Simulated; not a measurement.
**AlRh: biaxial against axial strain**

Aim: for AlRh, map the energy over biaxial and axial strain.

Computed with an electronic-structure code (DFT LDA, scalar-relativistic, plane waves, PAW, unless a step's input says otherwise).

1 further run of the same task is left out (it didn't finish).

### 1 Starting point

It takes space group Pm-3m (No. 221, cubic). Conventional cell: a = 2.977 Å, b = 2.977 Å, c = 2.977 Å, α = 90.00°, β = 90.00°, γ = 90.00°. Al (site symmetry m-3m) has 8 Rh at 2.58 Å as nearest neighbours. Rh (site symmetry m-3m) is surrounded by 8 Al at 2.58 Å.

As a file:

```cif
data_structure
_symmetry_space_group_name_H-M 'Pm-3m'
_symmetry_Int_Tables_number 221
_cell_length_a 2.9773
_cell_length_b 2.9773
_cell_length_c 2.9773
_cell_angle_alpha 90.000
_cell_angle_beta 90.000
_cell_angle_gamma 90.000
_cell_volume 26.39
loop_
_atom_site_label
_atom_site_type_symbol
_atom_site_symmetry_multiplicity
_atom_site_Wyckoff_symbol
_atom_site_fract_x
_atom_site_fract_y
_atom_site_fract_z
_atom_site_occupancy
Al1 Al 1 a 0.00000 0.00000 0.00000 1
Rh1 Rh 1 b 0.50000 0.50000 0.50000 1
```

It goes back to an entry of the Materials Project, which need not be the stable form.

No relaxation comes first: the listed cell is the starting point.

### 2 Zero of energy

Reference values: F = -6793.7401 eV; pressure -6.08 GPa; largest force 0.000 eV/Å; gap on the mesh none (metal). It was computed beforehand with the settings of the runs below.

### 3 Next: biaxial against axial strain

The cell is strained by p along both x and y and by q along z, with fractional coordinates fixed.

### 4 At p = -0.080, q = -0.080

Input file input.yaml:

```yaml
crystal:
  lattice:
    - [2.7391366724, 0.0, 0.0]
    - [0.0, 2.7391366724, 0.0]
    - [0.0, 0.0, 2.7391366724]
  atoms:
    - { symbol: Al, position: [0.0, 0.0, 0.0] }
    - { symbol: Rh, position: [0.5, 0.5, 0.5] }
basis:
  ecutwfc: 420
kpoints:
  mp_grid: { grid: [16, 16, 16] }
hamiltonian:
  xc: lda
scf:
  occupations: { method: gaussian, width: 0.15 }
output:
  forces: true
  stress: true
  eigenvalues: true
```

The run is started by

```bash
> dft run input.yaml --threads 1 --pin off --max-ram 1228MiB --backend cpu --events-out ev --progress --plain --runs-dir out
```

Log, shortened:

```text
Warning: RAYON_NUM_THREADS=1 ignored (pool sized by the plan → 1); use --threads N
[...]
Pseudopotentials: kind: paw
Pseudopotential: Al, paw, valence charge 3, recommended cutoff 420 eV (normal), Al.paw
Pseudopotential: Rh, paw, valence charge 17, recommended cutoff 420 eV (normal), Rh.paw
Functional definition: SPW92
[...]
Crystal: 2 atoms, lattice volume = 20.551 Å³
Basis set: ecut = 420 eV, 389 PW (Γ)
Bands: 14, of which v1, the nominal top of the filled ones, is band 10 counted from 1 (9 counted from 0)
Symmetry: 48 space group operations
Space group: Pm-3m (ITA 221), of the structure as read, at distance tolerance 2.7e-5 Å
k-points: 165 of 4096
[...]
SCF iter   1: F=—  HF=-6792.693681 eV  |F-HF|=—  |Δ(HF+E_count)|=         —  Δρ=9.45e-3  dr2=1.00e-2  ethr=1.77e-3  ⟨swp⟩=4.9  Hψ=11455  notcnv=0
[...]
SCF iter   6: F=-6792.691094 eV  HF=-6792.691094 eV  |F-HF|=4.33e-10  |Δ(HF+E_count)|=   9.37e-9  Δρ=2.38e-6  dr2=6.09e-10  ethr=9.16e-11  ⟨swp⟩=2.5  Hψ=8423  notcnv=0
[...]
SCF converged after 6 iterations
Free energy (F): -6792.691094 eV
[...]
E sigma→0 (E₀):  -6792.688765 eV
Entropy (-TS):   -0.004659 eV (-2.329 meV/atom)
Fermi energy:    22.927092 eV
[...]
--- Forces (eV/Å), atoms counted from 1 ---
  atom   1  Al     0.00000000     0.00000000     0.00000000
  atom   2  Rh     0.00000000    -0.00000000     0.00000000
[...]
--- Stress (GPa, compression-positive) ---
       81.872027      -0.000000       0.000000
       -0.000000      81.872027       0.000000
        0.000000       0.000000      81.872027
  P = ⅓ Tr σ = 81.8720 GPa (818.720 kbar)
--- Band table (eV; the first three rows and the last of 165) ---
  k-point 0: bands = ["-56.7128", "-24.6217", "-24.6217", "-24.6217", "9.8917", "15.6651", "15.6651", "20.4801", "20.4801", "20.4801", "28.6541", "28.6541", "28.6541", "33.3717"]
[...]
```

Run time: 10 s. Hardware: 1 thread of an Arm CPU, shared host; peak memory 0.31 GiB.

### 5 p = -0.080, q = 0.000

input.yaml, as its differences from that of step 4:

```diff
@@ -4,3 +4,3 @@
     - [0.0, 2.7391366724, 0.0]
-    - [0.0, 0.0, 2.7391366724]
+    - [0.0, 0.0, 2.97732247]
   atoms:
```

The run is started by

```bash
> dft run input.yaml --threads 1 --pin off --max-ram 1228MiB --backend cpu --events-out ev --progress --plain --runs-dir out
```

Log, shortened:

```text
[...]
SCF converged after 6 iterations
Free energy (F): -6793.301620 eV
[...]
E sigma→0 (E₀):  -6793.298674 eV
Entropy (-TS):   -0.005891 eV (-2.946 meV/atom)
Fermi energy:    20.380670 eV
[...]
--- Forces (eV/Å), atoms counted from 1 ---
  atom   1  Al    -0.00000000    -0.00000000     0.00000000
  atom   2  Rh     0.00000000    -0.00000000     0.00000000
[...]
--- Stress (GPa, compression-positive) ---
       48.617930       0.000000       0.000000
        0.000000      48.617930       0.000000
        0.000000       0.000000      33.967514
  P = ⅓ Tr σ = 43.7345 GPa (437.345 kbar)
--- Band table (eV; the first three rows and the last of 405) ---
  k-point 0: bands = ["-58.5266", "-26.5357", "-26.3927", "-26.3927", "8.4396", "14.2859", "14.3148", "18.4222", "18.4222", "19.0107", "24.3725", "27.1708", "27.1708", "30.6590"]
[...]
```

Wall time 17 s (1 thread of an Arm CPU, shared host); peak memory 0.38 GiB.

### 6 At p = -0.080, q = 0.080

input.yaml, as its differences from that of step 5:

```diff
@@ -4,3 +4,3 @@
     - [0.0, 2.7391366724, 0.0]
-    - [0.0, 0.0, 2.97732247]
+    - [0.0, 0.0, 3.2155082676]
   atoms:
@@ -20 +20,5 @@
   eigenvalues: true
+  write_density: true
+  write_potential: true
+  elf: true
+  volumetric_format: npy
```

The run is started by

```bash
> dft run input.yaml --threads 1 --pin off --max-ram 1228MiB --backend cpu --events-out ev --progress --plain --runs-dir out
```

Log, shortened:

```text
[...]
SCF converged after 6 iterations
Free energy (F): -6793.511280 eV
[...]
E sigma→0 (E₀):  -6793.508982 eV
Entropy (-TS):   -0.004595 eV (-2.297 meV/atom)
Fermi energy:    18.256364 eV
[...]
--- Forces (eV/Å), atoms counted from 1 ---
  atom   1  Al    -0.00000000     0.00000000     0.00000000
  atom   2  Rh     0.00000000     0.00000000     0.00000000
[...]
--- Stress (GPa, compression-positive) ---
       25.383801       0.000000       0.000000
        0.000000      25.383801       0.000000
        0.000000       0.000000       5.439639
  P = ⅓ Tr σ = 18.7357 GPa (187.357 kbar)
--- Band table (eV; the first three rows and the last of 405) ---
  k-point 0: bands = ["-60.0670", "-28.1161", "-27.8981", "-27.8981", "7.2092", "13.0568", "13.1313", "16.7928", "16.7928", "17.7207", "20.9225", "25.9089", "25.9089", "27.9996"]
[...]
```

Run time: 22 s. Hardware: 1 thread of an Arm CPU, shared host; peak memory 0.37 GiB.

Density in a lattice plane of the grid's cell (edges 2.74 and 3.22 Å, at 0.000 of the third edge), which holds Al.

Values in e/Å³, 12 rows by 10 columns:
```
0.07 0.09 0.15 0.23 0.25 0.25 0.25 0.23 0.15 0.09
0.12 0.15 0.22 0.27 0.27 0.27 0.27 0.27 0.22 0.15
0.21 0.23 0.27 0.29 0.29 0.29 0.29 0.29 0.27 0.23
0.23 0.24 0.27 0.30 0.32 0.33 0.32 0.30 0.27 0.24
0.21 0.22 0.26 0.31 0.34 0.35 0.34 0.31 0.26 0.22
0.20 0.22 0.25 0.31 0.34 0.36 0.34 0.31 0.25 0.22
0.21 0.22 0.26 0.31 0.34 0.35 0.34 0.31 0.26 0.22
0.23 0.24 0.27 0.30 0.32 0.33 0.32 0.30 0.27 0.24
0.21 0.23 0.27 0.29 0.29 0.29 0.29 0.29 0.27 0.23
0.12 0.15 0.22 0.27 0.27 0.27 0.27 0.27 0.22 0.15
0.07 0.09 0.15 0.23 0.25 0.25 0.25 0.23 0.15 0.09
0.06 0.07 0.12 0.21 0.24 0.24 0.24 0.21 0.12 0.07
```
Columns run along the first of these edges and rows up along the second, over one cell in 10 and 12 even steps from the bottom left corner. Atoms in the plane (fractional): Al at (0.00, 0.00).

ELF in the same plane.

Ten even steps from '0' (0.01) to '9' (0.49):
```
10001368999998631000
00002589999999852000
00125799999999975210
22357999999999997532
45689999888889999865
77889988877788899887
77788877777777788877
66677776666666777766
66666666666666666666
66666666666666666666
66666666666666666666
66677776666666777766
77788877777777788877
77889988877788899887
45689999888889999865
22357999999999997532
00125799999999975210
00002589999999852000
10001368999998631000
21000358999998530001
```
Columns run along the first of these edges and rows up along the second, over one cell in 20 and 20 even steps from the bottom left corner. Atoms in the plane (fractional): Al at (0.00, 0.00).

Both are smooth fields of the valence electrons: close to the nuclei they are not physical.

Maxima of ELF outside the ion cores: 0.50 beside Al, off the lines to its neighbours, 1.1 Å from Al; 0.49 on the Al–Rh line, 1.0 Å from Al.

### 7 p = 0.000, q = -0.080

Input file input.yaml:

```yaml
crystal:
  lattice:
    - [2.97732247, 0.0, 0.0]
    - [0.0, 2.97732247, 0.0]
    - [0.0, 0.0, 2.7391366724]
  atoms:
    - { symbol: Al, position: [0.0, 0.0, 0.0] }
    - { symbol: Rh, position: [0.5, 0.5, 0.5] }
basis:
  ecutwfc: 420
kpoints:
  mp_grid: { grid: [16, 16, 16] }
hamiltonian:
  xc: lda
scf:
  occupations: { method: gaussian, width: 0.15 }
output:
  forces: true
  stress: true
  eigenvalues: true
```

The run is started by

```bash
> dft run input.yaml --threads 1 --pin off --max-ram 1228MiB --backend cpu --events-out ev --progress --plain --runs-dir out
```

Log, shortened:

```text
[...]
SCF converged after 6 iterations
Free energy (F): -6793.597891 eV
[...]
E sigma→0 (E₀):  -6793.593462 eV
Entropy (-TS):   -0.008858 eV (-4.429 meV/atom)
Fermi energy:    18.542009 eV
[...]
--- Forces (eV/Å), atoms counted from 1 ---
  atom   1  Al    -0.00000000    -0.00000000     0.00000000
  atom   2  Rh     0.00000000     0.00000000     0.00000000
[...]
--- Stress (GPa, compression-positive) ---
        6.965767       0.000000       0.000000
        0.000000       6.965767       0.000000
        0.000000       0.000000      32.151111
  P = ⅓ Tr σ = 15.3609 GPa (153.609 kbar)
--- Band table (eV; the first three rows and the last of 405) ---
  k-point 0: bands = ["-60.2458", "-28.2291", "-28.2291", "-28.0456", "7.1391", "13.0181", "13.0250", "16.3965", "17.0421", "17.0421", "23.0160", "23.0160", "25.8544", "28.1522"]
[...]
```

Wall time 14 s (1 thread of an Arm CPU, shared host); peak memory 0.38 GiB.

### 8 At p = 0.000, q = 0.080

input.yaml, as its differences from that of step 7:

```diff
@@ -4,3 +4,3 @@
     - [0.0, 2.97732247, 0.0]
-    - [0.0, 0.0, 2.7391366724]
+    - [0.0, 0.0, 3.2155082676]
   atoms:
```

The run is started by

```bash
> dft run input.yaml --threads 1 --pin off --max-ram 1228MiB --backend cpu --events-out ev --progress --plain --runs-dir out
```

Log, shortened:

```text
[...]
SCF converged after 6 iterations
Free energy (F): -6793.543778 eV
[...]
E sigma→0 (E₀):  -6793.539976 eV
Entropy (-TS):   -0.007604 eV (-3.802 meV/atom)
Fermi energy:    15.018758 eV
[...]
--- Forces (eV/Å), atoms counted from 1 ---
  atom   1  Al     0.00000000    -0.00000000     0.00000000
  atom   2  Rh     0.00000000     0.00000000     0.00000000
[...]
--- Stress (GPa, compression-positive) ---
      -16.382020       0.000000       0.000000
        0.000000     -16.382020       0.000000
        0.000000       0.000000     -21.633660
  P = ⅓ Tr σ = -18.1326 GPa (-181.326 kbar)
--- Band table (eV; the first three rows and the last of 405) ---
  k-point 0: bands = ["-63.1988", "-31.1685", "-31.1114", "-31.1114", "4.9786", "10.7951", "10.7999", "13.6257", "13.6257", "14.0029", "18.5733", "20.7753", "20.7753", "24.2355"]
[...]
```

Run time: 17 s. Hardware: 1 thread of an Arm CPU, shared host; peak memory 0.4 GiB.

### 9 At p = 0.080, q = -0.080

input.yaml, as its differences from that of step 8:

```diff
@@ -2,5 +2,5 @@
   lattice:
-    - [2.97732247, 0.0, 0.0]
-    - [0.0, 2.97732247, 0.0]
-    - [0.0, 0.0, 3.2155082676]
+    - [3.2155082676, 0.0, 0.0]
+    - [0.0, 3.2155082676, 0.0]
+    - [0.0, 0.0, 2.7391366724]
   atoms:
```

The run is started by

```bash
> dft run input.yaml --threads 1 --pin off --max-ram 1228MiB --backend cpu --events-out ev --progress --plain --runs-dir out
```

Log, shortened:

```text
Warning: RAYON_NUM_THREADS=1 ignored (pool sized by the plan → 1); use --threads N
[...]
Pseudopotentials: kind: paw
Pseudopotential: Al, paw, valence charge 3, recommended cutoff 420 eV (normal), Al.paw
Pseudopotential: Rh, paw, valence charge 17, recommended cutoff 420 eV (normal), Rh.paw
Functional definition: SPW92
[...]
Crystal: 2 atoms, lattice volume = 28.321 Å³
Basis set: ecut = 420 eV, 545 PW (Γ)
Bands: 14, of which v1, the nominal top of the filled ones, is band 10 counted from 1 (9 counted from 0)
Symmetry: 16 space group operations
Space group: P4/mmm (ITA 123), of the structure as read, at distance tolerance 3.0e-5 Å
k-points: 405 of 4096
[...]
SCF iter   1: F=—  HF=-6793.307196 eV  |F-HF|=—  |Δ(HF+E_count)|=         —  Δρ=9.82e-3  dr2=2.10e-2  ethr=1.77e-3  ⟨swp⟩=4.7  Hψ=27082  notcnv=0
[...]
SCF iter   6: F=-6793.302974 eV  HF=-6793.302974 eV  |F-HF|=2.80e-10  |Δ(HF+E_count)|=   4.89e-9  Δρ=3.46e-6  dr2=8.94e-10  ethr=2.13e-10  ⟨swp⟩=2.3  Hψ=21019  notcnv=0
[...]
SCF converged after 6 iterations
Free energy (F): -6793.302974 eV
[...]
E sigma→0 (E₀):  -6793.296422 eV
Entropy (-TS):   -0.013104 eV (-6.552 meV/atom)
Fermi energy:    15.062656 eV
[...]
--- Forces (eV/Å), atoms counted from 1 ---
  atom   1  Al    -0.00000000    -0.00000000     0.00000000
  atom   2  Rh     0.00000000     0.00000000     0.00000000
[...]
--- Stress (GPa, compression-positive) ---
      -25.213149       0.000000       0.000000
        0.000000     -25.213149       0.000000
        0.000000       0.000000       8.127544
  P = ⅓ Tr σ = -14.0996 GPa (-140.996 kbar)
--- Band table (eV; the first three rows and the last of 405) ---
  k-point 0: bands = ["-63.0317", "-31.0310", "-31.0310", "-30.7808", "5.0324", "10.7853", "10.9001", "13.2938", "14.3498", "14.3498", "18.6122", "18.6122", "23.4135", "23.7019"]
[...]
```

Run time: 20 s. Hardware: 1 thread of an Arm CPU, shared host; peak memory 0.4 GiB.

### 10 Point p = 0.080, q = 0.000

input.yaml, as its differences from that of step 9:

```diff
@@ -4,3 +4,3 @@
     - [0.0, 3.2155082676, 0.0]
-    - [0.0, 0.0, 2.7391366724]
+    - [0.0, 0.0, 2.97732247]
   atoms:
```

The run is started by

```bash
> dft run input.yaml --threads 1 --pin off --max-ram 1228MiB --backend cpu --events-out ev --progress --plain --runs-dir out
```

Log:

```text
Warning: RAYON_NUM_THREADS=1 ignored (pool sized by the plan → 1); use --threads N
Engine: dft, aarch64-unknown-linux-gnu
Pseudopotentials: kind: paw
Pseudopotential: Al, paw, valence charge 3, recommended cutoff 420 eV (normal), Al.paw
Pseudopotential: Rh, paw, valence charge 17, recommended cutoff 420 eV (normal), Rh.paw
Functional definition: SPW92
  exchange = slater_x
  correlation = pw_c
Crystal: 2 atoms, lattice volume = 30.784 Å³
Basis set: ecut = 420 eV, 601 PW (Γ)
Bands: 14, of which v1, the nominal top of the filled ones, is band 10 counted from 1 (9 counted from 0)
Symmetry: 16 space group operations
Space group: P4/mmm (ITA 123), of the structure as read, at distance tolerance 3.1e-5 Å
k-points: 405 of 4096
Non-local potential: Al, projectors of the file, l = 0: 2, l = 1: 2, l = 2: 1
Non-local potential: Rh, projectors of the file, l = 0: 3, l = 1: 2, l = 2: 2, l = 3: 1
PAW form: soft (Blöchl's): semilocal exchange-correlation on the pseudo side does not see the compensation charge
PAW frozen core: Al, regenerated for the run's functional, and the local potential with it (the file was generated under x = pbe(κ = 0.804, μ = 0.2195149727645171), c = pbe(β = 0.06672455060314922))
PAW frozen core: Rh, regenerated for the run's functional, and the local potential with it (the file was generated under x = pbe(κ = 0.804, μ = 0.2195149727645171), c = pbe(β = 0.06672455060314922))
PAW one-centre angular grid: Al, 110 points (default); XC on 64 Gauss nodes
PAW one-centre angular grid: Rh, 590 points (default); XC on 64 Gauss nodes
Initial density: superposition of atomic densities (neutral atoms: chi_scale 0, normalization atom), corrected by the library's trained network
Initial wavefunctions: pseudopotential atomic-orbital guess
Functional: x = slater, c = lda
SCF iter   1: F=—  HF=-6793.194089 eV  |F-HF|=—  |Δ(HF+E_count)|=         —  Δρ=8.36e-3  dr2=1.49e-2  ethr=1.77e-3  ⟨swp⟩=4.5  Hψ=26808  notcnv=0
preconditioner: auto → none  [metal: Δε(μ)=0.004 eV  Ē_g=8.012 eV  σ=0.150 eV  W_gap=0.01  n_scr=6 (ndim 8)  ℏωp=23.2 eV  f_vac=0.000  D(μ)=1.08/eV (n_scr^D=6)  sad-step TF]
SCF iter   2: F=—  HF=-6793.192370 eV  |F-HF|=—  |Δ(HF+E_count)|=   1.72e-3  Δρ=4.37e-3  dr2=4.34e-3  ethr=7.44e-5  ⟨swp⟩=1.0  Hψ=8910  notcnv=0
SCF iter   3: F=—  HF=-6793.191426 eV  |F-HF|=—  |Δ(HF+E_count)|=   9.44e-4  Δρ=2.93e-4  dr2=1.42e-5  ethr=2.17e-5  ⟨swp⟩=2.2  Hψ=7624  notcnv=0
SCF iter   4: F=—  HF=-6793.191426 eV  |F-HF|=—  |Δ(HF+E_count)|=   4.72e-7  Δρ=7.01e-5  dr2=1.16e-6  ethr=7.10e-8  ⟨swp⟩=2.0  Hψ=9685  notcnv=0
iter 5 did not close the SCF: its close was put off for the readings that it lacked (scf_convergence_deferred on its scf_iter line)
SCF iter   5: F=-6793.191425 eV  HF=-6793.191425 eV  |F-HF|=6.71e-9  |Δ(HF+E_count)|=   9.45e-8  Δρ=1.48e-5  dr2=2.59e-8  ethr=5.81e-9  ⟨swp⟩=2.5  Hψ=9330  notcnv=0
SCF iter   6: F=-6793.191425 eV  HF=-6793.191425 eV  |F-HF|=1.78e-10  |Δ(HF+E_count)|=  2.04e-10  Δρ=2.61e-6  dr2=5.29e-10  ethr=1.30e-10  ⟨swp⟩=2.1  Hψ=18975  notcnv=0
SCF 1 converged in 6 iterations: F = -6793.191425 eV  dr2 = 5.29e-10
SCF converged after 6 iterations
Free energy (F): -6793.191425 eV
Harris-Foulkes:  -6793.191425 eV  (|F-HF|=1.78e-10)
Internal energy: -6793.179047 eV  (E = F + TS)
E sigma→0 (E₀):  -6793.185236 eV
Entropy (-TS):   -0.012379 eV (-6.189 meV/atom)
Fermi energy:    13.648117 eV
--- Per-component energies (eV) ---
  E_band       = -198.626791
  E_kinetic    = 596.334182
  E_local      = -2353.510748  (includes V_loc(G=0)·N_el)
  E_nonlocal   = 371.356732
  E_hartree    = 886.695191
  E_xc         = -259.332808
  E_vxc        = -306.737372  (∫ρ·V_xc dr)
  E_paw        = -3907.793221  (= ΣΔE_a)
  E_vpaw       = -279.460521  (= ΣTr[D̂ρ^β])
  E_aug_tail   = 0.000754  (compensation charges beyond the density's cutoff)
  E_ewald      = -2127.607328
  E_core_change = 0.678199  (= ΣΔE_core)
  E_smearing   = -0.012379  (= −TS)
  E_closure    = 0.000000  (closes the sum)
  Σ components = -6793.191425   (vs F -6793.191425, Δ=0.00e0)
--- Forces (eV/Å), atoms counted from 1 ---
  atom   1  Al     0.00000000     0.00000000     0.00000000
  atom   2  Rh     0.00000000    -0.00000000    -0.00000000
  max |Σ_I F_I| component: 4.97e-29 eV/Å
--- Stress (GPa, compression-positive) ---
      -29.906601      -0.000000      -0.000000
       -0.000000     -29.906601      -0.000000
       -0.000000      -0.000000     -19.422959
  P = ⅓ Tr σ = -26.4121 GPa (-264.121 kbar)
--- Band table (eV; the first three rows and the last of 405) ---
  k-point 0: bands = ["-64.4651", "-32.4308", "-32.4308", "-32.3331", "4.0767", "9.8136", "9.8323", "12.1565", "12.5764", "12.5764", "17.6229", "17.6229", "19.8363", "22.3510"]
  k-point 1: bands = ["-64.4648", "-32.4303", "-32.4303", "-32.3385", "4.1484", "9.8515", "9.8561", "12.1655", "12.4906", "12.4906", "17.7597", "17.7597", "19.2609", "22.5666"]
  k-point 2: bands = ["-64.4637", "-32.4290", "-32.4290", "-32.3539", "4.3615", "9.9250", "9.9511", "12.1913", "12.2644", "12.2644", "18.1142", "18.1402", "18.1402", "22.4704"]
  k-point 404: bands = ["-64.4487", "-32.4714", "-32.4714", "-32.4611", "8.9671", "8.9671", "8.9995", "13.1819", "13.5732", "14.7227", "16.5583", "16.5583", "16.8646", "18.8922"]
```

It took 21 s on 1 thread of an Arm CPU, shared host.

The SCF converged, but the job hit its time limit in the analysis after it, so its record is incomplete and it isn't used below.

### 11 Results of the scan

Energy above the undisturbed cell in meV/atom; points alike by symmetry are filled in, and a dash was not computed:

| p \ q | -0.080 | -0.040 | 0.000 | 0.040 | 0.080 |
| --- | --- | --- | --- | --- | --- |
| -0.080 | 524.5 | – | 219.2 | – | 114.4 |
| -0.040 | – | – | – | – | – |
| 0.000 | 71.1 | – | 0.0 | – | 98.1 |
| 0.040 | – | – | – | – | – |
| 0.080 | 218.5 | – | – | – | – |

Pressure in GPa:

| p \ q | -0.080 | -0.040 | 0.000 | 0.040 | 0.080 |
| --- | --- | --- | --- | --- | --- |
| -0.080 | 81.9 | – | 43.7 | – | 18.7 |
| -0.040 | – | – | – | – | – |
| 0.000 | 15.4 | – | -6.1 | – | -18.1 |
| 0.040 | – | – | – | – | – |
| 0.080 | -14.1 | – | – | – | – |

### 12 Summary of results

```
                         quantity                                        value
                    highest point  524.5 meV/atom at (p, q) = (-0.080, -0.080)
lowest point away from the origin             71.1 meV/atom at (0.000, -0.080)
```

In words: The undisturbed cell is the lowest computed point.
